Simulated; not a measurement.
# ZrPb4: from a guess to a relaxed structure, part 2 of 2

Aim: relax a trial structure of ZrPb4 and see where it ends.

DFT PBE, scalar-relativistic, plane waves, PAW. The steps go on from the part before.

## Step 4: Full relaxation

The end of the coarse run is made exact in the group found at a tolerance of 0.06 Å and reduced to its primitive cell.

Contents of input.yaml:

```yaml
crystal:
  lattice:
    - [-3.4721876426, 3.4721876426, 3.4721876426]
    - [3.4721876426, -3.4721876426, 3.4721876426]
    - [3.4721876426, 3.4721876426, -3.4721876426]
  atoms:
    - { symbol: Zr, position: [0.0, 0.0, 0.0] }
    - { symbol: Pb, position: [0.0, 0.0, 0.5] }
    - { symbol: Pb, position: [0.0, 0.5, 0.0] }
    - { symbol: Pb, position: [0.5, 0.0, 0.0] }
    - { symbol: Pb, position: [0.5, 0.5, 0.5] }
basis:
  ecutwfc: 420
kpoints:
  mp_grid: { grid: [8, 8, 8] }
hamiltonian:
  xc: pbe
scf:
  occupations: { method: gaussian, width: 0.1 }
output:
  forces: true
  stress: true
  eigenvalues: true
relax:
  adjacent_minimum: "off"
  f_tol: 0.01
  max_steps: 80
  cell: { stress_tol: 0.05 }
```

Command:

```console
dft run input.yaml --threads 1 --pin off --max-ram 2048MiB --backend cpu --events-out ev --progress --plain --runs-dir out
```

Output:

```text
Warning: RAYON_NUM_THREADS=1 ignored (pool sized by the plan → 1); use --threads N
Engine: dft, x86_64-unknown-linux-gnu
Pseudopotentials: kind: paw
Pseudopotential: Zr, paw, valence charge 12, recommended cutoff 420 eV (normal), Zr.paw
Pseudopotential: Pb, paw, valence charge 14, recommended cutoff 420 eV (normal), Pb.paw
Functional definition: PBE
  parameter kappa = 0.804
  parameter beta = 0.06672455060314922
  exchange = pbe_x(kappa = kappa, mu = beta*pi^2/3)
  correlation = pbe_c(beta = beta)
Crystal: 5 atoms, lattice volume = 167.444 Å³
Basis set: ecut = 420 eV, 3319 PW (Γ), exchange–correlation on 90×90×90 points (8 copies of the dense FFT grid, shifted against one another)
Bands: 41, of which v1, the nominal top of the filled ones, is band 34 counted from 1 (33 counted from 0)
Symmetry: 48 space group operations
Space group: Im-3m (ITA 229), of the structure as read, at distance tolerance 5.5e-5 Å
k-points: 29 of 512
Non-local potential: Zr, projectors of the file, l = 0: 3, l = 1: 2, l = 2: 2, l = 3: 2
Non-local potential: Pb, projectors of the file, l = 0: 2, l = 1: 2, l = 2: 2, l = 3: 2
PAW form: soft (Blöchl's): semilocal exchange-correlation on the pseudo side does not see the compensation charge
PAW one-centre angular grid: Zr, 590 points (default); XC on 64 Gauss nodes
PAW one-centre angular grid: Pb, 590 points (default); XC on 64 Gauss nodes
Initial density: superposition of atomic densities (neutral atoms: chi_scale 0, normalization atom), corrected by the library's trained network
Initial wavefunctions: pseudopotential atomic-orbital guess
Functional: x = pbe(κ = 0.804, μ = 0.2195149727645171), c = pbe(β = 0.06672455060314922)
SCF iter   1: F=—  HF=-51809.306376 eV  |F-HF|=—  |Δ(HF+E_count)|=         —  Δρ=5.30e-3  dr2=1.70e-1  ethr=1.77e-3  ⟨swp⟩=7.8  Hψ=4961  notcnv=0
preconditioner: auto → LDOS  [metal: Δε(μ)=0.038 eV  Ē_g=14.624 eV  σ=0.100 eV  W_gap=0.21  n_scr=42 (ndim 8)  ℏωp=22.2 eV  f_vac=0.023  D(μ)=3.80/eV (n_scr^D=18)  β→1.0]
SCF iter   2: F=—  HF=-51809.283504 eV  |F-HF|=—  |Δ(HF+E_count)|=   2.29e-2  Δρ=1.47e-3  dr2=9.85e-3  ethr=2.50e-4  ⟨swp⟩=2.1  Hψ=1744  notcnv=0  defer=24
SCF iter   3: F=—  HF=-51809.282455 eV  |F-HF|=—  |Δ(HF+E_count)|=   1.05e-3  Δρ=2.87e-4  dr2=3.44e-4  ethr=1.45e-5  ⟨swp⟩=2.0  Hψ=1359  notcnv=0  defer=24
SCF iter   4: F=—  HF=-51809.282437 eV  |F-HF|=—  |Δ(HF+E_count)|=   1.73e-5  Δρ=4.30e-5  dr2=3.87e-6  ethr=5.06e-7  ⟨swp⟩=2.0  Hψ=1851  notcnv=0  defer=24
SCF iter   5: F=—  HF=-51809.282521 eV  |F-HF|=—  |Δ(HF+E_count)|=   8.40e-5  Δρ=9.65e-6  dr2=1.79e-7  ethr=5.70e-9  ⟨swp⟩=2.3  Hψ=2103  notcnv=0  defer=17
SCF iter   6: F=-51809.282521 eV  HF=-51809.282521 eV  |F-HF|=1.35e-8  |Δ(HF+E_count)|=   3.44e-8  Δρ=4.26e-6  dr2=2.54e-8  ethr=1.47e-10  ⟨swp⟩=10.5  Hψ=5519  notcnv=0
SCF 1 converged in 6 iterations: F = -51809.282521 eV  dr2 = 2.54e-8
relax step   1: F+E_penalty+E_count = -51809.28252132 eV  Δ(F+E_penalty+E_count) = +0.000e0 eV  max|allowed force component| = 5.028e-29 eV/Å  Δτ_max = 0.0000 Å  P = -0.182 GPa  Ω = 167.444 Å³  (6 SCF iters, dr2 threshold 1.00e-7 eV, accepted)
Crystal: 5 atoms, lattice volume = 166.523 Å³
Initial density: handed on by an earlier stage of this run
Initial wavefunctions: those handed on with the density
iter 1 solved again at ethr=3.35e-6 eV; its pass at ethr=3.10e-3 eV (dr2=2.28e-3 eV) is discarded
SCF iter   1: F=—  HF=-51809.283252 eV  |F-HF|=—  |Δ(HF+E_count)|=         —  Δρ=5.79e-4  dr2=2.48e-3  ethr=3.35e-6  ⟨swp⟩=2.8  Hψ=5766  notcnv=0
preconditioner: auto → LDOS  [metal: Δε(μ)=0.026 eV  Ē_g=14.543 eV  σ=0.100 eV  W_gap=0.14  n_scr=42 (ndim 8)  ℏωp=22.3 eV  f_vac=0.021  D(μ)=3.99/eV (n_scr^D=18)  β→1.0]
SCF iter   2: F=—  HF=-51809.282868 eV  |F-HF|=—  |Δ(HF+E_count)|=   3.84e-4  Δρ=1.61e-4  dr2=8.44e-5  ethr=3.35e-6  ⟨swp⟩=2.0  Hψ=1377  notcnv=0
SCF iter   3: F=—  HF=-51809.282857 eV  |F-HF|=—  |Δ(HF+E_count)|=   1.08e-5  Δρ=4.31e-5  dr2=4.93e-6  ethr=1.24e-7  ⟨swp⟩=2.1  Hψ=2002  notcnv=0
SCF iter   4: F=—  HF=-51809.282949 eV  |F-HF|=—  |Δ(HF+E_count)|=   9.12e-5  Δρ=1.05e-5  dr2=3.97e-7  ethr=7.25e-9  ⟨swp⟩=2.1  Hψ=1941  notcnv=0
SCF iter   5: F=-51809.282949 eV  HF=-51809.282949 eV  |F-HF|=6.11e-10  |Δ(HF+E_count)|=   6.12e-9  Δρ=2.94e-6  dr2=2.20e-8  ethr=1.22e-10  ⟨swp⟩=7.0  Hψ=5252  notcnv=0
SCF 2 converged in 5 iterations: F = -51809.282949 eV  dr2 = 2.20e-8
relax step   2: F+E_penalty+E_count = -51809.28294862 eV  Δ(F+E_penalty+E_count) = -4.273e-4 eV  max|allowed force component| = 3.754e-29 eV/Å  Δτ_max = 0.0000 Å  P = +0.071 GPa  Ω = 166.523 Å³  energy of the carried Pulay correction = +1.039e-4 eV  (5 SCF iters, dr2 threshold 8.27e-8 eV, accepted)
Crystal: 5 atoms, lattice volume = 166.780 Å³
iter 1 solved again at ethr=2.64e-7 eV; its pass at ethr=3.10e-3 eV (dr2=1.79e-4 eV) is discarded
SCF iter   1: F=—  HF=-51809.282928 eV  |F-HF|=—  |Δ(HF+E_count)|=         —  Δρ=1.63e-4  dr2=1.95e-4  ethr=2.64e-7  ⟨swp⟩=2.7  Hψ=5679  notcnv=0
preconditioner: auto → LDOS  [metal: Δε(μ)=0.014 eV  Ē_g=14.552 eV  σ=0.100 eV  W_gap=0.08  n_scr=42 (ndim 8)  ℏωp=22.3 eV  f_vac=0.022  D(μ)=3.97/eV (n_scr^D=18)  β→1.0]
SCF iter   2: F=—  HF=-51809.282908 eV  |F-HF|=—  |Δ(HF+E_count)|=   1.94e-5  Δρ=4.56e-5  dr2=7.18e-6  ethr=2.64e-7  ⟨swp⟩=2.0  Hψ=1377  notcnv=0
SCF iter   3: F=—  HF=-51809.282976 eV  |F-HF|=—  |Δ(HF+E_count)|=   6.73e-5  Δρ=1.15e-5  dr2=3.67e-7  ethr=1.06e-8  ⟨swp⟩=2.7  Hψ=2167  notcnv=0
SCF iter   4: F=—  HF=-51809.282976 eV  |F-HF|=—  |Δ(HF+E_count)|=   5.47e-8  Δρ=2.72e-6  dr2=2.55e-8  ethr=5.39e-10  ⟨swp⟩=2.2  Hψ=2066  notcnv=0
SCF iter   5: F=-51809.282976 eV  HF=-51809.282976 eV  |F-HF|=5.09e-11  |Δ(HF+E_count)|=  4.95e-10  Δρ=7.69e-7  dr2=1.48e-9  ethr=1.84e-11  ⟨swp⟩=5.3  Hψ=4214  notcnv=0
SCF 3 converged in 5 iterations: F = -51809.282976 eV  dr2 = 1.48e-9
relax step   3: F+E_penalty+E_count = -51809.28297569 eV  Δ(F+E_penalty+E_count) = -2.706e-5 eV  max|allowed force component| = 3.187e-29 eV/Å  Δτ_max = 0.0000 Å  P = -0.001 GPa  Ω = 166.780 Å³  energy of the carried Pulay correction = +7.485e-5 eV  (5 SCF iters, dr2 threshold 1.25e-8 eV, accepted)
Initial wavefunctions: pseudopotential atomic-orbital guess (no wavefunctions were taken with the density)
iter 1 solved again at ethr=4.89e-8 eV; its pass at ethr=3.10e-3 eV (dr2=3.33e-5 eV) is discarded
SCF iter   1: F=—  HF=-51809.282810 eV  |F-HF|=—  |Δ(HF+E_count)|=         —  Δρ=5.76e-6  dr2=1.25e-8  ethr=4.89e-8  ⟨swp⟩=3.8  Hψ=8587  notcnv=0
preconditioner: auto → LDOS  [metal: Δε(μ)=0.016 eV  Ē_g=14.549 eV  σ=0.100 eV  W_gap=0.09  n_scr=42 (ndim 8)  ℏωp=22.3 eV  f_vac=0.021  D(μ)=3.97/eV (n_scr^D=18)  β→1.0]
SCF iter   2: F=—  HF=-51809.282895 eV  |F-HF|=—  |Δ(HF+E_count)|=   8.48e-5  Δρ=1.60e-6  dr2=3.12e-9  ethr=1.84e-11  ⟨swp⟩=3.1  Hψ=2933  notcnv=0
SCF iter   3: F=—  HF=-51809.282895 eV  |F-HF|=—  |Δ(HF+E_count)|=   1.34e-9  Δρ=3.43e-7  dr2=1.65e-10  ethr=4.58e-12  ⟨swp⟩=2.0  Hψ=2055  notcnv=0
SCF iter   4: F=-51809.282895 eV  HF=-51809.282895 eV  |F-HF|=0.00e0  |Δ(HF+E_count)|=  5.82e-11  Δρ=7.42e-8  dr2=1.76e-11  ethr=1.00e-12  ⟨swp⟩=6.6  Hψ=4993  notcnv=0
SCF 4 converged in 4 iterations: F = -51809.282895 eV  dr2 = 1.76e-11
relax step   4: F+E_penalty+E_count = -51809.28289497 eV  Δ(F+E_penalty+E_count) = +8.072e-5 eV  max|allowed force component| = 2.719e-29 eV/Å  Δτ_max = 0.0000 Å  P = -0.001 GPa  Ω = 166.780 Å³  stress off target by 5.76e-4 GPa  SCF on the basis re-selected at this cell (its energy is not comparable with the rows above)  (4 SCF iters)
basis re-selected at this cell: Δ(F+E_penalty+E_count) = +8.072e-5 eV, ΔP = -0.000 GPa vs the last step (what re-selecting the basis moved, of the pressure what is left beyond the Pulay correction that the steps carried, after the strain that the cell walked since its last selection, with what the two solves' SCF thresholds leave and, on support functions, any second-order correction that the steps lacked; it is no measure of the basis error at this ecutwfc). This SCF's stress stands 5.76e-4 GPa from its target on what of the cell is left free (relax.cell.stress_tol is 5.00e-2 GPa) and its largest allowed force component is 2.72e-29 eV/Å (relax.f_tol is 1.00e-2 eV/Å): within both
SCF converged after 4 iterations
Free energy (F): -51809.282895 eV
Harris-Foulkes:  -51809.282895 eV  (|F-HF|=0.00e0)
Internal energy: -51809.263030 eV  (E = F + TS)
E sigma→0 (E₀):  -51809.272962 eV
Entropy (-TS):   -0.019865 eV (-3.973 meV/atom)
Fermi energy:    9.444301 eV
--- Per-component energies (eV) ---
  E_band       = -391.616482
  E_kinetic    = 1491.648022
  E_local      = -5651.897994  (includes V_loc(G=0)·N_el)
  E_nonlocal   = 1479.085857
  E_hartree    = 2219.636273
  E_xc         = -1041.369161
  E_vxc        = -717.093452  (∫ρ·V_xc dr)
  E_paw        = -44584.203800  (= ΣΔE_a)
  E_vpaw       = -1432.631849  (= ΣTr[D̂ρ^β])
  E_aug_tail   = 0.000199  (compensation charges beyond the density's cutoff)
  E_ewald      = -5722.162425
  E_smearing   = -0.019865  (= −TS)
  E_closure    = 0.000000  (closes the sum)
  Σ components = -51809.282895   (vs F -51809.282895, Δ=0.00e0)
--- Forces (eV/Å), atoms counted from 1 ---
  atom   1  Zr     0.00000000    -0.00000000    -0.00000000
  atom   2  Pb     0.00000000     0.00000000     0.00000000
  atom   3  Pb     0.00000000    -0.00000000     0.00000000
  atom   4  Pb     0.00000000    -0.00000000    -0.00000000
  atom   5  Pb     0.00000000     0.00000000     0.00000000
  max |Σ_I F_I| component: 9.45e-29 eV/Å
--- Stress (GPa, compression-positive) ---
       -0.000576      -0.000000      -0.000000
       -0.000000      -0.000576      -0.000000
        0.000000      -0.000000      -0.000576
  P = ⅓ Tr σ = -0.0006 GPa (-0.006 kbar)
--- Band table (eV; the first three rows and the last of 29) ---
  k-point 0: bands = ["-39.9796", "-18.0564", "-18.0564", "-18.0564", "-7.7478", "-7.7478", "-7.6657", "-7.6384", "-7.6384", "-7.6134", "-7.6134", "-7.6134", "-7.5458", "-7.5458", "-7.5458", "-7.5191", "-7.5191", "-7.5191", "-7.4396", "-7.4396", "-7.4396", "-7.3028", "-7.3028", "-7.3028", "-1.3147", "1.8490", "1.8490", "1.8490", "7.2607", "7.2607", "7.2607", "7.6619", "7.6619", "7.6619", "9.6436", "9.6436", "11.5173", "11.5173", "11.5173", "12.2945", "12.8979"]
  k-point 1: bands = ["-39.9796", "-18.0587", "-18.0576", "-18.0565", "-7.7418", "-7.7328", "-7.6564", "-7.6327", "-7.6307", "-7.6173", "-7.6043", "-7.6041", "-7.5466", "-7.5449", "-7.5402", "-7.5238", "-7.5184", "-7.5183", "-7.4458", "-7.4422", "-7.4417", "-7.3205", "-7.3114", "-7.3113", "-1.2222", "1.6935", "1.7914", "1.8377", "7.0699", "7.2772", "7.3483", "7.6096", "7.6751", "7.9253", "9.6768", "9.8432", "11.2618", "11.4285", "11.5051", "12.3805", "12.4923"]
  k-point 2: bands = ["-39.9795", "-18.0641", "-18.0604", "-18.0567", "-7.7251", "-7.6906", "-7.6360", "-7.6281", "-7.6157", "-7.6079", "-7.5799", "-7.5796", "-7.5487", "-7.5436", "-7.5375", "-7.5280", "-7.5148", "-7.5138", "-7.4642", "-7.4494", "-7.4479", "-7.3701", "-7.3348", "-7.3343", "-0.9505", "1.2709", "1.6620", "1.8120", "6.6734", "7.2423", "7.5569", "7.6138", "7.8328", "8.6673", "9.6640", "10.0563", "10.8812", "11.0205", "11.4759", "12.0190", "12.0808"]
  k-point 28: bands = ["-39.9791", "-18.0724", "-18.0724", "-18.0724", "-7.7281", "-7.7281", "-7.7281", "-7.6155", "-7.6155", "-7.6155", "-7.5223", "-7.5223", "-7.5223", "-7.5185", "-7.5185", "-7.5185", "-7.4723", "-7.4723", "-7.4723", "-7.4453", "-7.4408", "-7.4408", "-7.2944", "-7.2944", "0.5594", "0.5594", "0.5594", "3.7478", "4.8325", "5.5864", "5.5864", "7.2031", "7.2031", "7.2031", "11.0176", "11.0176", "11.7585", "11.7585", "11.7585", "14.6606", "14.6606"]
--- Relaxed structure (3 steps of the walk, 3 accepted, 1 SCFs on fresh bases) ---
  F+E_penalty+E_count = -51809.28289497 eV   max|allowed force component| = 2.719e-29 eV/Å   (the final SCF, on the basis selected at the relaxed cell)
  cell:  # Å, volume = 166.7796 Å³
    - [-3.4675895125740324, 3.4675895125740324, 3.4675895125740324]
    - [3.4675895125740324, -3.4675895125740324, 3.4675895125740324]
    - [3.4675895125740324, 3.4675895125740324, -3.4675895125740324]
  atoms:
    - { symbol: Zr, position: [-7.041751487410854e-37, 2.275027403293581e-37, -1.3722387517687594e-37] }
    - { symbol: Pb, position: [0.0, 0.0, 0.5] }
    - { symbol: Pb, position: [0.0, 0.5, 0.0] }
    - { symbol: Pb, position: [0.5, 0.0, 0.0] }
    - { symbol: Pb, position: [0.5, 0.5, 0.5] }
```

It took 45 s on 1 thread of Intel Xeon Platinum 8375C at 2.90GHz (Ice Lake), shared host; peak memory 0.58 GiB.

The steps of the relaxation:

```
step  E - E(step 1) (eV/cell)  largest force component (eV/Å)  pressure (GPa)  volume (Å³)
   1                   0.0000                          0.0000           -0.18       167.44
   2                  -0.0004                          0.0000            0.07       166.52
   3                  -0.0005                          0.0000            0.00       166.78
   4                  -0.0004                          0.0000            0.00       166.78
```

Step 1 is the start. Step 4 repeats the geometry before it on a plane-wave basis chosen anew for that cell, so its energy need not be comparable with the rows above.

Lengths and angles in the start's conventional setting:

|  | before | after | change |
| --- | --- | --- | --- |
| a (Å) | 6.944 | 6.935 | -0.1 % |
| b (Å) | 6.944 | 6.935 | -0.1 % |
| c (Å) | 6.944 | 6.935 | -0.1 % |
| volume (Å³/atom) | 33.49 | 33.36 | -0.4 % |
| shortest distance (Å) | 3.007 | 3.003 | -0.1 % |
| space group (0.01 Å) | Im-3m | Im-3m | same |

Forces and stress were held to the start's 48 operations: a distortion of lower symmetry was not tested.

## Step 5: Changed: chi_scale 0.1

Contents of input.yaml:

```yaml
crystal:
  lattice:
    - [-3.4675895126, 3.4675895126, 3.4675895126]
    - [3.4675895126, -3.4675895126, 3.4675895126]
    - [3.4675895126, 3.4675895126, -3.4675895126]
  atoms:
    - { symbol: Zr, position: [0.0, 0.0, 0.0] }
    - { symbol: Pb, position: [0.0, 0.0, 0.5] }
    - { symbol: Pb, position: [0.0, 0.5, 0.0] }
    - { symbol: Pb, position: [0.5, 0.0, 0.0] }
    - { symbol: Pb, position: [0.5, 0.5, 0.5] }
basis:
  ecutwfc: 420
kpoints:
  mp_grid: { grid: [8, 8, 8] }
hamiltonian:
  xc: pbe
scf:
  occupations: { method: gaussian, width: 0.1 }
  initial_density: { chi_scale: 0.1 }
output:
  forces: true
  eigenvalues: true
  stress: true
```

Command:

```console
dft run input.yaml --threads 1 --pin off --max-ram 2048MiB --backend cpu --events-out ev --progress --plain --runs-dir out
```

Output, cut to the lines that bear on the results:

```text
Warning: RAYON_NUM_THREADS=1 ignored (pool sized by the plan → 1); use --threads N
[...]
[... 4 set-up lines as earlier in the session ...]
[...]
Crystal: 5 atoms, lattice volume = 166.780 Å³
Basis set: ecut = 420 eV, 3319 PW (Γ), exchange–correlation on 90×90×90 points (8 copies of the dense FFT grid, shifted against one another)
Bands: 41, of which v1, the nominal top of the filled ones, is band 34 counted from 1 (33 counted from 0)
[... 2 set-up lines as earlier in the session ...]
k-points: 29 of 512
[...]
SCF iter   1: F=—  HF=-51817.694245 eV  |F-HF|=—  |Δ(HF+E_count)|=         —  Δρ=1.06e-1  dr2=7.31e1  ethr=3.10e-3  ⟨swp⟩=7.7  Hψ=5012  notcnv=0
[...]
SCF iter  10: F=-51809.282895 eV  HF=-51809.282895 eV  |F-HF|=2.06e-9  |Δ(HF+E_count)|=   1.23e-7  Δρ=2.79e-6  dr2=1.21e-8  ethr=1.47e-10  ⟨swp⟩=12.6  Hψ=6002  notcnv=0
[...]
SCF converged after 10 iterations
Free energy (F): -51809.282895 eV
[...]
E sigma→0 (E₀):  -51809.272962 eV
Entropy (-TS):   -0.019865 eV (-3.973 meV/atom)
Fermi energy:    9.444291 eV
[...]
--- Forces (eV/Å), atoms counted from 1 ---
  atom   1  Zr    -0.00000000     0.00000000    -0.00000000
  atom   2  Pb     0.00000000     0.00000000    -0.00000000
  atom   3  Pb     0.00000000    -0.00000000    -0.00000000
  atom   4  Pb     0.00000000    -0.00000000     0.00000000
  atom   5  Pb     0.00000000     0.00000000     0.00000000
[...]
--- Stress (GPa, compression-positive) ---
       -0.000596       0.000000      -0.000000
        0.000000      -0.000596      -0.000000
        0.000000       0.000000      -0.000596
  P = ⅓ Tr σ = -0.0006 GPa (-0.006 kbar)
--- Band table (eV; the first three rows and the last of 29) ---
[...]
```

Run time: 13 s. Hardware: 1 thread of Intel Xeon Platinum 8375C at 2.90GHz (Ice Lake), shared host; peak memory 0.55 GiB.

```
    run     ending  energy change  pressure (GPa)  gap (eV)  force (eV/Å)  cycles  time
 step 4  converged              0             0.0      0.00          0.00       -  45 s
variant  converged   0.0 meV/atom             0.0      0.00          0.00      10  13 s
```

Same state: the changed start leaves the energy within 0.5 meV/atom.

## Step 6: Outcome

This closing draws on all 2 parts. Changes of volume or cell count from the first structure of part 1.

| quantity | value |
| --- | --- |
| symmetry at the end (tolerance 0.05 Å) | space group Im-3m (No. 229) |
| conventional cell | a = 6.935 Å, b = 6.935 Å, c = 6.935 Å, α = 90.00°, β = 90.00°, γ = 90.00° |
| volume | 33.36 Å³/atom |
| energy over the elements | +0.04 eV/atom |
| gap on the mesh | none (metal) |

**Reading.** The space group Im-3m (No. 229) is kept, and the volume per atom grows by 15.9 % from the first guess. The formation energy of this structure is too near zero to say whether it is bound against the elements. No finished test with a distortion of lower symmetry is shown, so the end may be a saddle point. The runs treat Pb without spin-orbit coupling.
